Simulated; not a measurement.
# LiRh: a two-dimensional strain map, part 2 of 2

This session takes LiRh and sets out to map the energy over biaxial and axial strain.

DFT PBEsol, scalar-relativistic, plane waves, PAW. The steps go on from the part before.

**7. Point p = -0.080, q = 0.080**

input.yaml

```yaml
crystal:
  lattice:
    - [2.4401164234, 0.0, 0.0]
    - [-1.2200582117, 2.1132028108, 0.0]
    - [0.0, 0.0, 4.6727327628]
  atoms:
    - { symbol: Li, position: [0.0, 0.0, 0.5] }
    - { symbol: Rh, position: [0.6666666667, 0.3333333333, 0.0] }
basis:
  ecutwfc: 420
kpoints:
  mp_grid: { grid: [21, 21, 12] }
hamiltonian:
  xc: pbesol
scf:
  occupations: { method: gaussian, width: 0.15 }
output:
  forces: true
  stress: true
  eigenvalues: true
```

Started as:

```console
> dft run input.yaml --threads 1 --pin off --max-ram 1228MiB --backend cpu --events-out ev --progress --plain --runs-dir out
```

The log of the run (excerpt; [...] marks lines left out):

```text
Warning: RAYON_NUM_THREADS=1 ignored (pool sized by the plan → 1); use --threads N
[...]
Pseudopotentials: kind: paw
Pseudopotential: Li, paw, valence charge 3, recommended cutoff 420 eV (normal), Li.paw
Pseudopotential: Rh, paw, valence charge 17, recommended cutoff 420 eV (normal), Rh.paw
Functional definition: PBEsol
[...]
Crystal: 2 atoms, lattice volume = 24.095 Å³
Basis set: ecut = 420 eV, 465 PW (Γ), exchange–correlation on 36×36×64 points (8 copies of the dense FFT grid, shifted against one another)
Bands: 14, of which v1, the nominal top of the filled ones, is band 10 counted from 1 (9 counted from 0)
Symmetry: 12 space group operations
Space group: P-6m2 (ITA 187), of the structure as read, at distance tolerance 2.9e-5 Å
k-points: 336 of 5292 (time reversal used)
[...]
SCF iter   1: F=—  HF=-6541.492056 eV  |F-HF|=—  |Δ(HF+E_count)|=         —  Δρ=1.30e-2  dr2=1.07e-2  ethr=1.77e-3  ⟨swp⟩=5.0  Hψ=23256  notcnv=0
[...]
SCF iter   6: F=-6541.488111 eV  HF=-6541.488111 eV  |F-HF|=3.43e-9  |Δ(HF+E_count)|=   3.14e-8  Δρ=9.35e-6  dr2=9.26e-9  ethr=5.00e-10  ⟨swp⟩=5.2  Hψ=19777  notcnv=0
[...]
SCF converged after 6 iterations
Free energy (F): -6541.488111 eV
[...]
E sigma→0 (E₀):  -6541.482391 eV
Entropy (-TS):   -0.011440 eV (-5.720 meV/atom)
Fermi energy:    14.518192 eV
[...]
--- Forces (eV/Å), atoms counted from 1 ---
  atom   1  Li     0.00000000    -0.00000000     0.00000000
  atom   2  Rh     0.00000000     0.00000000     0.00000000
[...]
--- Stress (GPa, compression-positive) ---
       45.978172       0.000000       0.000000
        0.000000      45.978172       0.000000
        0.000000       0.000000     -13.646543
  P = ⅓ Tr σ = 26.1033 GPa (261.033 kbar)
--- Band table (eV; the first three rows and the last of 336) ---
  k-point 0: bands = ["-64.1601", "-31.8401", "-31.4060", "-31.4060", "-31.1576", "7.3804", "9.5074", "11.5128", "11.5128", "13.2926", "14.9549", "14.9549", "19.9385", "31.2527"]
[...]
```

Wall time 9 s (1 thread of an x86-64 CPU, shared host); peak memory 0.47 GiB.

**8. At p = 0.000, q = -0.080**

input.yaml: that of step 7 with these lines changed.

```diff
@@ -2,5 +2,5 @@
   lattice:
-    - [2.4401164234, 0.0, 0.0]
-    - [-1.2200582117, 2.1132028108, 0.0]
-    - [0.0, 0.0, 4.6727327628]
+    - [2.6523004602, 0.0, 0.0]
+    - [-1.3261502301, 2.296959577, 0.0]
+    - [0.0, 0.0, 3.9804760572]
   atoms:
```

Started as:

```console
> dft run input.yaml --threads 1 --pin off --max-ram 1228MiB --backend cpu --events-out ev --progress --plain --runs-dir out
```

The log of the run (excerpt; [...] marks lines left out):

```text
[...]
SCF converged after 6 iterations
Free energy (F): -6541.916271 eV
[...]
E sigma→0 (E₀):  -6541.908017 eV
Entropy (-TS):   -0.016509 eV (-8.255 meV/atom)
Fermi energy:    13.439131 eV
[...]
--- Forces (eV/Å), atoms counted from 1 ---
  atom   1  Li    -0.00000000     0.00000000     0.00000000
  atom   2  Rh     0.00000000    -0.00000000     0.00000000
[...]
--- Stress (GPa, compression-positive) ---
       -0.798388      -0.000000       0.000000
        0.000000      -0.798388       0.000000
        0.000000       0.000000      15.862894
  P = ⅓ Tr σ = 4.7554 GPa (47.554 kbar)
--- Band table (eV; the first three rows and the last of 336) ---
  k-point 0: bands = ["-64.3998", "-32.0890", "-32.0890", "-32.0880", "-30.5952", "7.4594", "9.9077", "11.3653", "11.3653", "13.7609", "13.7609", "15.2287", "23.2464", "30.8211"]
[...]
```

Run time: 8.9 s. Hardware: 1 thread of an x86-64 CPU, shared host; peak memory 0.47 GiB.

**9. p = 0.000, q = 0.080**

input.yaml: that of step 8 with these lines changed.

```diff
@@ -4,3 +4,3 @@
     - [-1.3261502301, 2.296959577, 0.0]
-    - [0.0, 0.0, 3.9804760572]
+    - [0.0, 0.0, 4.6727327628]
   atoms:
```

Started as:

```console
> dft run input.yaml --threads 1 --pin off --max-ram 1228MiB --backend cpu --events-out ev --progress --plain --runs-dir out
```

The log of the run (excerpt; [...] marks lines left out):

```text
[...]
SCF converged after 6 iterations
Free energy (F): -6541.922045 eV
[...]
E sigma→0 (E₀):  -6541.913877 eV
Entropy (-TS):   -0.016337 eV (-8.169 meV/atom)
Fermi energy:    11.268627 eV
[...]
--- Forces (eV/Å), atoms counted from 1 ---
  atom   1  Li    -0.00000000    -0.00000000     0.00000000
  atom   2  Rh     0.00000000    -0.00000000    -0.00000000
[...]
--- Stress (GPa, compression-positive) ---
       -4.864225       0.000000      -0.000000
       -0.000000      -4.864225       0.000000
       -0.000000       0.000000     -12.342333
  P = ⅓ Tr σ = -7.3569 GPa (-73.569 kbar)
--- Band table (eV; the first three rows and the last of 336) ---
  k-point 0: bands = ["-66.7158", "-34.4057", "-34.3750", "-34.3750", "-33.7765", "5.3688", "7.6438", "9.1971", "9.1971", "11.3348", "11.5538", "11.5538", "17.1301", "28.7293"]
[...]
```

Wall time 9.3 s (1 thread of an x86-64 CPU, shared host); peak memory 0.48 GiB.

**10. p = 0.080, q = -0.080**

input.yaml: that of step 9 with these lines changed.

```diff
@@ -2,5 +2,5 @@
   lattice:
-    - [2.6523004602, 0.0, 0.0]
-    - [-1.3261502301, 2.296959577, 0.0]
-    - [0.0, 0.0, 4.6727327628]
+    - [2.864484497, 0.0, 0.0]
+    - [-1.4322422485, 2.4807163432, 0.0]
+    - [0.0, 0.0, 3.9804760572]
   atoms:
```

Started as:

```console
> dft run input.yaml --threads 1 --pin off --max-ram 1228MiB --backend cpu --events-out ev --progress --plain --runs-dir out
```

The log of the run (excerpt; [...] marks lines left out):

```text
[...]
SCF converged after 6 iterations
Free energy (F): -6541.594354 eV
[...]
E sigma→0 (E₀):  -6541.581564 eV
Entropy (-TS):   -0.025581 eV (-12.790 meV/atom)
Fermi energy:    10.694086 eV
[...]
--- Forces (eV/Å), atoms counted from 1 ---
  atom   1  Li    -0.00000000     0.00000000     0.00000000
  atom   2  Rh     0.00000000    -0.00000000     0.00000000
[...]
--- Stress (GPa, compression-positive) ---
      -20.360995      -0.000000       0.000000
        0.000000     -20.360995       0.000000
        0.000000       0.000000       5.862912
  P = ⅓ Tr σ = -11.6197 GPa (-116.197 kbar)
--- Band table (eV; the first three rows and the last of 336) ---
  k-point 0: bands = ["-66.7225", "-34.6054", "-34.6054", "-34.3879", "-33.1628", "5.6078", "8.0876", "9.1767", "9.1767", "10.9201", "10.9201", "13.4739", "20.4659", "26.8458"]
[...]
```

It took 10 s on 1 thread of an x86-64 CPU, shared host; peak memory 0.46 GiB.

**11. p = 0.080, q = 0.000**

input.yaml: that of step 10 with these lines changed.

```diff
@@ -4,3 +4,3 @@
     - [-1.4322422485, 2.4807163432, 0.0]
-    - [0.0, 0.0, 3.9804760572]
+    - [0.0, 0.0, 4.32660441]
   atoms:
```

Started as:

```console
> dft run input.yaml --threads 1 --pin off --max-ram 1228MiB --backend cpu --events-out ev --progress --plain --runs-dir out
```

The log of the run (excerpt; [...] marks lines left out):

```text
Warning: RAYON_NUM_THREADS=1 ignored (pool sized by the plan → 1); use --threads N
[...]
[... 4 set-up lines as earlier in the session ...]
[...]
Crystal: 2 atoms, lattice volume = 30.745 Å³
Basis set: ecut = 420 eV, 591 PW (Γ), exchange–correlation on 40×40×60 points (8 copies of the dense FFT grid, shifted against one another)
Bands: 14, of which v1, the nominal top of the filled ones, is band 10 counted from 1 (9 counted from 0)
[... 1 set-up line as earlier in the session ...]
Space group: P-6m2 (ITA 187), of the structure as read, at distance tolerance 3.1e-5 Å
k-points: 336 of 5292 (time reversal used)
[...]
SCF iter   1: F=—  HF=-6541.608839 eV  |F-HF|=—  |Δ(HF+E_count)|=         —  Δρ=4.08e-3  dr2=3.14e-3  ethr=1.77e-3  ⟨swp⟩=4.7  Hψ=21744  notcnv=0
[...]
SCF iter   6: F=-6541.607594 eV  HF=-6541.607594 eV  |F-HF|=7.82e-11  |Δ(HF+E_count)|=   5.65e-9  Δρ=2.03e-6  dr2=3.21e-10  ethr=1.21e-10  ⟨swp⟩=2.3  Hψ=15636  notcnv=0
[...]
SCF converged after 6 iterations
Free energy (F): -6541.607594 eV
[...]
E sigma→0 (E₀):  -6541.595798 eV
Entropy (-TS):   -0.023592 eV (-11.796 meV/atom)
Fermi energy:    9.669561 eV
[...]
--- Forces (eV/Å), atoms counted from 1 ---
  atom   1  Li     0.00000000     0.00000000     0.00000000
  atom   2  Rh     0.00000000    -0.00000000     0.00000000
[...]
--- Stress (GPa, compression-positive) ---
      -21.541587      -0.000000       0.000000
       -0.000000     -21.541587       0.000000
        0.000000       0.000000      -3.899015
  P = ⅓ Tr σ = -15.6607 GPa (-156.607 kbar)
--- Band table (eV; the first three rows and the last of 336) ---
  k-point 0: bands = ["-67.8115", "-35.6786", "-35.6786", "-35.4794", "-34.6278", "4.6544", "7.0609", "8.1776", "8.1776", "9.8771", "9.8771", "11.4459", "17.4719", "25.8451"]
[...]
```

Run time: 12 s. Hardware: 1 thread of an x86-64 CPU, shared host; peak memory 0.5 GiB.

**12. At p = 0.080, q = 0.080**

input.yaml: that of step 11 with these lines changed.

```diff
@@ -4,3 +4,3 @@
     - [-1.4322422485, 2.4807163432, 0.0]
-    - [0.0, 0.0, 4.32660441]
+    - [0.0, 0.0, 4.6727327628]
   atoms:
```

Started as:

```console
> dft run input.yaml --threads 1 --pin off --max-ram 1228MiB --backend cpu --events-out ev --progress --plain --runs-dir out
```

The log of the run (excerpt; [...] marks lines left out):

```text
[...]
SCF converged after 6 iterations
Free energy (F): -6541.486306 eV
[...]
E sigma→0 (E₀):  -6541.474493 eV
Entropy (-TS):   -0.023626 eV (-11.813 meV/atom)
Fermi energy:    8.825749 eV
[...]
--- Forces (eV/Å), atoms counted from 1 ---
  atom   1  Li    -0.00000000    -0.00000000     0.00000000
  atom   2  Rh     0.00000000    -0.00000000    -0.00000000
[...]
--- Stress (GPa, compression-positive) ---
      -20.937445      -0.000000      -0.000000
        0.000000     -20.937445       0.000000
       -0.000000       0.000000     -11.486940
  P = ⅓ Tr σ = -17.7873 GPa (-177.873 kbar)
--- Band table (eV; the first three rows and the last of 336) ---
  k-point 0: bands = ["-68.7130", "-36.5659", "-36.5659", "-36.3892", "-35.9753", "3.8762", "6.1777", "7.3394", "7.3394", "9.0171", "9.0171", "9.8504", "14.9365", "24.9284"]
[...]
```

Run time: 13 s. Hardware: 1 thread of an x86-64 CPU, shared host; peak memory 0.51 GiB.

**13. At p = -0.080, q = -0.040**

input.yaml: that of step 12 with these lines changed.

```diff
@@ -2,5 +2,5 @@
   lattice:
-    - [2.864484497, 0.0, 0.0]
-    - [-1.4322422485, 2.4807163432, 0.0]
-    - [0.0, 0.0, 4.6727327628]
+    - [2.4401164234, 0.0, 0.0]
+    - [-1.2200582117, 2.1132028108, 0.0]
+    - [0.0, 0.0, 4.1535402336]
   atoms:
```

Started as:

```console
> dft run input.yaml --threads 1 --pin off --max-ram 1228MiB --backend cpu --events-out ev --progress --plain --runs-dir out
```

The log of the run (excerpt; [...] marks lines left out):

```text
[...]
SCF converged after 6 iterations
Free energy (F): -6541.490453 eV
[...]
E sigma→0 (E₀):  -6541.485241 eV
Entropy (-TS):   -0.010424 eV (-5.212 meV/atom)
Fermi energy:    16.356171 eV
[...]
--- Forces (eV/Å), atoms counted from 1 ---
  atom   1  Li     0.00000000    -0.00000000     0.00000000
  atom   2  Rh    -0.00000000    -0.00000000     0.00000000
[...]
--- Stress (GPa, compression-positive) ---
       54.566569      -0.000000       0.000000
        0.000000      54.566569       0.000000
        0.000000       0.000000      16.306848
  P = ⅓ Tr σ = 41.8133 GPa (418.133 kbar)
--- Band table (eV; the first three rows and the last of 336) ---
  k-point 0: bands = ["-62.2233", "-29.9217", "-29.4809", "-29.4809", "-28.4853", "9.1979", "11.4474", "13.3734", "13.3734", "16.2922", "16.8062", "16.8062", "24.8357", "34.1282"]
[...]
```

Run time: 9.6 s. Hardware: 1 thread of an x86-64 CPU, shared host; peak memory 0.45 GiB.

**14. The scan collected**

Energy above the undisturbed cell in meV/atom; points alike by symmetry are filled in, and a dash was not computed:

```csv
p \ q,-0.080,-0.040,0.000,0.040,0.080
-0.080,325.0,260.5,232.2,–,261.7
-0.040,–,–,–,–,–
0.000,47.6,–,0.0,–,44.7
0.040,–,–,–,–,–
0.080,208.6,–,201.9,–,262.6
```

Pressure in GPa:

| p \ q | -0.080 | -0.040 | 0.000 | 0.040 | 0.080 |
| --- | --- | --- | --- | --- | --- |
| -0.080 | 49.8 | 41.8 | 35.4 | – | 26.1 |
| -0.040 | – | – | – | – | – |
| 0.000 | 4.8 | – | -2.9 | – | -7.4 |
| 0.040 | – | – | – | – | – |
| 0.080 | -11.6 | – | -15.7 | – | -17.8 |

**15. Summary of results**

This closing draws on all 2 parts.

```
                         quantity                                        value
                    highest point  325.0 meV/atom at (p, q) = (-0.080, -0.080)
lowest point away from the origin              44.7 meV/atom at (0.000, 0.080)
```

**Reading.** No computed point lies below the origin. At |p| = |q| = 0.080, points where p and q have the same sign cost 293.8 meV/atom on average, those of opposite sign 235.1: stretching in the plane is cheaper with a contraction along z.

Hardware for the timed runs behind this: one thread of AMD EPYC (Zen 3), where recorded. Some machines were shared with other jobs. The program was a development build.
